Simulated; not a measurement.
# Gd (Fm-3m): seeking the equilibrium cell, part 2 of 3

Aim: the volume at which the pressure of Gd (Fm-3m) vanishes.

DFT PBE+U (U_eff = 6 eV on Gd 4f), scalar-relativistic, plane waves, PAW. The steps go on from the part before.

## (4) Next volume, run 3

input.yaml

```yaml
crystal:
  lattice:
    - [0.0, 2.5804805944, 2.5804805944]
    - [2.5804805944, 0.0, 2.5804805944]
    - [2.5804805944, 2.5804805944, 0.0]
  atoms:
    - { symbol: Gd, position: [0.0, 0.0, 0.0], spin: 8.25 }
basis:
  ecutwfc: 420
  ecutrho_ratio: 4
kpoints:
  mp_grid: { grid: [16, 16, 16] }
hamiltonian:
  xc: pbe
  hubbard:
    sites:
      - { species: Gd, l: f, u_eff: 6.0, starting_ns: start.occupation_matrices }
    ns_hold: { iters: 6 }
scf:
  occupations: { method: gaussian, width: 0.05 }
  lower_state_search: "off"
output:
  forces: true
  stress: true
  eigenvalues: true
  populations: true
  hubbard: { sites: [{ species: Gd, l: f }] }
magnetization:
  spin_polarized: true
```

start.occupation_matrices holds the open shells' occupation matrices from the neighbouring geometry.

Run with:

```console
$ dft run input.yaml --threads 2 --pin off --max-ram 5120MiB --backend cpu --events-out ev --progress --plain --runs-dir out
```

The program printed:

```text
Warning: RAYON_NUM_THREADS=2 ignored (pool sized by the plan → 2); use --threads N
Gd: projections on atomic orbitals take those of the free atom [Kr 4d10] 4f7 5s2 5p6 5d1 6s2, of charge +0.00 (hamiltonian.pseudopotentials.projection_atoms); the dataset's partial waves leave at most 2.5e-4 of an orbital's norm unspanned inside its sphere
hamiltonian.hubbard.sites[].starting_ns: atoms 0 take their starting occupation matrices from start.occupation_matrices, whose run converged (SHA-256 )
Engine: dft, aarch64-unknown-linux-gnu
Pseudopotentials: kind: paw
Pseudopotential: Gd, paw, valence charge 18, recommended cutoff 420 eV (normal), Gd.paw
Functional definition: PBE
  parameter kappa = 0.804
  parameter beta = 0.06672455060314922
  exchange = pbe_x(kappa = kappa, mu = beta*pi^2/3)
  correlation = pbe_c(beta = beta)
Crystal: 1 atoms, lattice volume = 34.366 Å³
Basis set: ecut = 420 eV, 645 PW (Γ), exchange–correlation on 50×50×50 points (8 copies of the dense FFT grid, shifted against one another)
Bands: 18, of which v1, the nominal top of the filled ones, is band 9 counted from 1 (8 counted from 0)
Symmetry: 48 space group operations
Space group: Fm-3m (ITA 225), of the structure as read, at distance tolerance 3.3e-5 Å
Magnetic group: BNS 225.116 (UNI 1618), of the structure as read, at distance tolerance 3.3e-5 Å
k-points: 145 of 4096
Non-local potential: Gd, projectors of the file, l = 0: 3, l = 1: 2, l = 2: 2, l = 3: 3
PAW form: soft (Blöchl's): semilocal exchange-correlation on the pseudo side does not see the compensation charge
PAW one-centre angular grid: Gd, 590 points (default); XC on 64 Gauss nodes
Initial density: superposition of atomic densities (chi_scale 0.1, normalization cell)
Starting moments: Σ|m| = 8.25 μB on 1 of 1 site
Initial wavefunctions: pseudopotential atomic-orbital guess
Functional: x = pbe(κ = 0.804, μ = 0.2195149727645171), c = pbe(β = 0.06672455060314922)
SCF iter   1: F=—  HF=-9329.666500 eV  |F-HF|=—  |Δ(HF+E_count)|=         —  Δρ=2.55e-1 (↑1.98e-1 ↓2.55e-1)  dr2=1.11e0  dr2_m=1.61e1  M=8.480 μB ∫|m|=8.480 μB  β_m=1.00  ethr=3.10e-3  ⟨swp⟩=5.8  Hψ=23058  notcnv=0
preconditioner: auto → Kerker (q_TF=auto, 2.450 Å⁻¹)  [metal: Δε(μ)=0.008 eV  Ē_g=14.978 eV  σ=0.050 eV  W_gap=0.09  n_scr=14 (ndim 8)  ℏωp=25.3 eV  f_vac=0.000  D(μ)=1.83/eV (n_scr^D=14)]
spin=Collinear: Kerker preconditioning applied to the charge; magnetization (m = ρ↑ − ρ↓) channel mixes plain (no charge-response kernel on spin).
SCF iter   2: F=—  HF=-9326.857727 eV  |F-HF|=—  |Δ(HF+E_count)|=    2.81e0  Δρ=3.78e-2 (↑1.02e-2 ↓3.78e-2)  dr2=4.78e-1  dr2_m=1.21e-1  M=8.163 μB ∫|m|=8.163 μB  β_m=0.30  ethr=3.10e-3  ⟨swp⟩=2.5  Hψ=13360  notcnv=0  defer=358
SCF iter   3: F=—  HF=-9329.793543 eV  |F-HF|=—  |Δ(HF+E_count)|=    2.94e0  Δρ=1.95e-2 (↑1.80e-2 ↓1.95e-2)  dr2=3.25e-2  dr2_m=1.05e-1  M=8.114 μB ∫|m|=8.114 μB  β_m=0.30  ethr=2.66e-3  ⟨swp⟩=2.5  Hψ=11437  notcnv=0  defer=376
SCF iter   4: F=—  HF=-9330.987613 eV  |F-HF|=—  |Δ(HF+E_count)|=    1.19e0  Δρ=1.32e-2 (↑1.32e-2 ↓1.19e-2)  dr2=1.07e-2  dr2_m=4.82e-2  M=8.059 μB ∫|m|=8.059 μB  β_m=0.30  ethr=1.81e-4  ⟨swp⟩=3.1  Hψ=13300  notcnv=0  defer=381
SCF iter   5: F=—  HF=-9331.577186 eV  |F-HF|=—  |Δ(HF+E_count)|=   5.90e-1  Δρ=1.16e-2 (↑1.16e-2 ↓7.21e-3)  dr2=2.77e-3  dr2_m=2.77e-2  M=8.012 μB ∫|m|=8.012 μB  β_m=0.30  ethr=5.94e-5  ⟨swp⟩=2.8  Hψ=11446  notcnv=0  defer=378
SCF iter   6: F=—  HF=-9331.826098 eV  |F-HF|=—  |Δ(HF+E_count)|=   2.49e-1  Δρ=8.90e-3 (↑8.90e-3 ↓5.31e-3)  dr2=3.36e-3  dr2_m=1.57e-2  M=7.988 μB ∫|m|=7.988 μB  β_m=0.30  ethr=1.54e-5  ⟨swp⟩=2.6  Hψ=10370  notcnv=0  defer=378
SCF iter   7: F=—  HF=-9331.954390 eV  |F-HF|=—  |Δ(HF+E_count)|=   1.28e-1  Δρ=5.01e-3 (↑5.01e-3 ↓4.31e-3)  dr2=1.75e-4  dr2_m=6.82e-3  M=7.973 μB ∫|m|=7.973 μB  β_m=0.30  ethr=1.54e-5  ⟨swp⟩=2.4  Hψ=10131  notcnv=0  defer=378
Mixer restart at iter 7: flushing history
SCF iter   8: F=—  HF=-9332.019084 eV  |F-HF|=—  |Δ(HF+E_count)|=         —  Δρ=3.16e-3 (↑3.16e-3 ↓3.07e-3)  dr2=2.85e-5  dr2_m=3.04e-3  M=7.959 μB ∫|m|=7.959 μB  β_m=0.30  ethr=9.72e-7  ⟨swp⟩=2.1  Hψ=9062  notcnv=0  defer=378
SCF iter   9: F=—  HF=-9332.051734 eV  |F-HF|=—  |Δ(HF+E_count)|=   3.26e-2  Δρ=2.22e-3 (↑2.22e-3 ↓2.16e-3)  dr2=1.90e-5  dr2_m=1.50e-3  M=7.945 μB ∫|m|=7.945 μB  β_m=0.30  ethr=1.58e-7  ⟨swp⟩=2.2  Hψ=9613  notcnv=0  defer=378
Mixer restart at iter 9: flushing history
spin-set hold released at iteration 9 (site moments contracting): the magnetisation degrees of freedom join the quasi-Newton model from the next iteration; the mixer history was flushed
SCF iter  10: F=—  HF=-9332.068271 eV  |F-HF|=—  |Δ(HF+E_count)|=   1.65e-2  Δρ=1.59e-3 (↑1.59e-3 ↓1.59e-3)  dr2=1.44e-5  dr2_m=7.94e-4  M=7.930 μB ∫|m|=7.930 μB  β_m=0.65  ethr=1.06e-7  ⟨swp⟩=2.0  Hψ=8903  notcnv=0  defer=378
SCF iter  11: F=—  HF=-9332.086016 eV  |F-HF|=—  |Δ(HF+E_count)|=   1.77e-2  Δρ=7.42e-4 (↑7.42e-4 ↓6.51e-4)  dr2=3.73e-5  dr2_m=1.43e-4  M=7.872 μB ∫|m|=7.872 μB  β_m=0.82  ethr=8.00e-8  ⟨swp⟩=3.5  Hψ=11609  notcnv=0  defer=378
SCF iter  12: F=—  HF=-9332.086599 eV  |F-HF|=—  |Δ(HF+E_count)|=   5.84e-4  Δρ=5.14e-4 (↑4.68e-4 ↓5.14e-4)  dr2=6.64e-6  dr2_m=7.50e-5  M=7.849 μB ∫|m|=7.849 μB  β_m=0.91  ethr=8.00e-8  ⟨swp⟩=2.6  Hψ=7705  notcnv=0  defer=378
SCF iter  13: F=—  HF=-9332.087221 eV  |F-HF|=—  |Δ(HF+E_count)|=   6.22e-4  Δρ=3.51e-4 (↑2.69e-4 ↓3.51e-4)  dr2=1.63e-5  dr2_m=2.76e-5  M=7.819 μB ∫|m|=7.819 μB  β_m=0.96  ethr=3.69e-8  ⟨swp⟩=3.6  Hψ=9893  notcnv=0  defer=378
SCF iter  14: F=—  HF=-9332.087477 eV  |F-HF|=—  |Δ(HF+E_count)|=   2.55e-4  Δρ=1.97e-4 (↑1.42e-4 ↓1.97e-4)  dr2=1.33e-5  dr2_m=7.09e-6  M=7.802 μB ∫|m|=7.802 μB  β_m=0.98  ethr=3.69e-8  ⟨swp⟩=3.3  Hψ=8899  notcnv=0  defer=378
SCF iter  15: F=—  HF=-9332.087562 eV  |F-HF|=—  |Δ(HF+E_count)|=   8.51e-5  Δρ=5.27e-5 (↑2.49e-5 ↓5.27e-5)  dr2=1.96e-6  dr2_m=2.78e-7  M=7.792 μB ∫|m|=7.792 μB  β_m=0.99  ethr=3.69e-8  ⟨swp⟩=2.9  Hψ=7894  notcnv=0  defer=378
SCF iter  16: F=—  HF=-9332.087565 eV  |F-HF|=—  |Δ(HF+E_count)|=   3.03e-6  Δρ=1.61e-5 (↑8.94e-6 ↓1.61e-5)  dr2=1.41e-7  dr2_m=3.35e-8  M=7.791 μB ∫|m|=7.791 μB  β_m=0.99  ethr=1.09e-8  ⟨swp⟩=2.3  Hψ=7476  notcnv=0  defer=378
SCF iter  17: F=-9332.087565 eV  HF=-9332.087565 eV  |F-HF|=1.64e-8  |Δ(HF+E_count)|=   3.33e-7  Δρ=4.12e-6 (↑4.10e-6 ↓4.12e-6)  dr2=1.34e-9  dr2_m=4.87e-9  M=7.790 μB ∫|m|=7.790 μB  ethr=5.56e-10  ⟨swp⟩=10.6  Hψ=28114  notcnv=0
SCF 1 converged in 17 iterations: F = -9332.087565 eV  dr2 = 1.34e-9
SCF converged after 17 iterations
Magnetization: 7.7905 μB (12.8952 up, 5.1048 down)
Absolute magnetization: 7.7905 μB (∫|ρ↑−ρ↓|, with the PAW one-centre terms)
Spin contamination: 0.0048 ħ² per cell (⟨S²⟩ above its minimum at these occupations)
Per-site moments (μB) at R_I (Å): [(7.49328689919879, 1.5053571447919398)]
Free energy (F): -9332.087565 eV
Harris-Foulkes:  -9332.087565 eV  (|F-HF|=1.64e-8)
Internal energy: -9332.085761 eV  (E = F + TS)
E sigma→0 (E₀):  -9332.086663 eV
Entropy (-TS):   -0.001804 eV (-1.804 meV/atom)
Fermi energy:    11.843921 eV
--- Per-component energies (eV) ---
  E_band       = -68.182215
  E_kinetic    = 403.710209
  E_local      = -2153.966240  (includes V_loc(G=0)·N_el)
  E_nonlocal   = 285.320764
  E_hartree    = 886.099557
  E_xc         = -233.520049
  E_vxc        = -253.201608  (∫ρ·V_xc dr)
  E_hubbard    = 0.021974  (on-site DFT+U / exact-exchange correction)
  E_vhub       = -20.959330  (the Hubbard potential's part of the band-sum identity)
  E_paw        = -6447.404882  (= ΣΔE_a)
  E_vpaw       = -101.284669  (= ΣTr[D̂ρ^β])
  E_aug_tail   = 0.000000  (compensation charges beyond the density's cutoff)
  E_ewald      = -2072.347095
  E_smearing   = -0.001804  (= −TS)
  E_closure    = -0.000000  (closes the sum)
  Σ components = -9332.087565   (vs F -9332.087565, Δ=0.00e0)
--- Specified on-site occupations, and those of the state reported ---
  electrons in the specified blocks: 7.0011 specified, 7.0011 found
  site 0 (l=f) ↓: largest change of an orbital's occupation 0.0000; electrons 0.0041 specified, 0.0042 found; spectral distance 0.0000
  site 0 (l=f) ↑: largest change of an orbital's occupation 0.0000; electrons 6.9969 specified, 6.9969 found; spectral distance 0.0000
--- Forces (eV/Å), atoms counted from 1 ---
  atom   1  Gd    -0.00000000    -0.00000000     0.00000000
  max |Σ_I F_I| component: 6.57e-32 eV/Å
--- Stress (GPa, compression-positive) ---
       -0.746978      -0.000000       0.000000
        0.000000      -0.746978       0.000000
        0.000000       0.000000      -0.746978
  P = ⅓ Tr σ = -0.7470 GPa (-7.470 kbar)
--- Band table (eV; the first three rows and the last of 290) ---
  k-point 0 ↑: bands = ["-33.8411", "-10.8904", "-10.8904", "-10.8904", "3.3773", "3.4453", "3.4453", "3.4453", "3.5400", "3.5400", "3.5400", "6.6941", "12.9417", "12.9417", "12.9417", "15.0988", "15.0988", "20.5006"]
  k-point 1 ↑: bands = ["-33.8391", "-10.9147", "-10.8935", "-10.8935", "3.3807", "3.4444", "3.4477", "3.4477", "3.5362", "3.5362", "3.5401", "6.7953", "12.8392", "12.9932", "12.9932", "15.0464", "15.0464", "20.7226"]
  k-point 2 ↑: bands = ["-33.8336", "-10.9833", "-10.9023", "-10.9023", "3.3899", "3.4423", "3.4542", "3.4542", "3.5257", "3.5257", "3.5405", "7.0879", "12.5791", "13.1219", "13.1219", "14.9367", "14.9367", "21.2823"]
  k-point 144 ↓: bands = ["-30.5322", "-8.8899", "-8.8899", "-8.6848", "11.4423", "12.7129", "12.7129", "14.1850", "14.7598", "14.7598", "14.8970", "14.9047", "14.9128", "14.9128", "15.6139", "18.6397", "20.2963", "20.4760"]
Occupation matrices written to <dir>
--- Löwdin populations: 1 site ---
  site symbol       q [e]    m [muB]
     0     Gd     17.9566     7.7682
  spilling = 0.002413 (of n_electrons = 18.000000)
--- Occupation matrices: 1 shell (run DFT+U table (all-electron-ortho-atomic); ε = 9.96e-5) ---
  Gd0 f_4F: site group Oh (m-3m)
  Gd0 f_4F up     Tr n = 6.9969  λ = 0.999 0.999 0.999 1.000 1.000 1.000 1.000  [3× z(x2-y2) 0.33 (T2u 1.00) T2u(1.00) | 4× z3 0.25 (T1u 0.75) T1u(0.75)]
  Gd0 f_4F dn     Tr n = 0.0042  λ = 0.000 0.000 0.000 0.000 0.001 0.001 0.001  [xyz 1.00 (A2u 1.00) A2u(1.00) | 3× z(x2-y2) 0.33 (T2u 1.00) T2u(1.00) | 3× z3 0.33 (T1u 1.00) T1u(1.00)]
  specified occupation → Gd0 f_4F up: matrix, ‖Δ‖_F = 0.0000, Tr Δ = +0.0000, displaced = 0.0000, d_λ = 0.0000; orbital distance = 0.0000
  specified occupation → Gd0 f_4F dn: matrix, ‖Δ‖_F = 0.0000, Tr Δ = -0.0001, displaced = 0.0000, d_λ = 0.0000; orbital distance = 0.0000
  Tr n, λ and their labels are of the run-group-symmetrised matrices; stabiliser: 48 of 96 elements of G0×{1,Θ} (closed), max defect 4.2e-15 at τ = 2.1e-5
```

Wall time 11 s (2 threads of Arm Neoverse V1, shared host); peak memory 0.46 GiB.

This gives: volume 34.366 Å³/atom, pressure -0.75 GPa, a metal on this mesh, moments in the atoms' spheres Gd 7.49 μB.

[end of part 2 of 3]
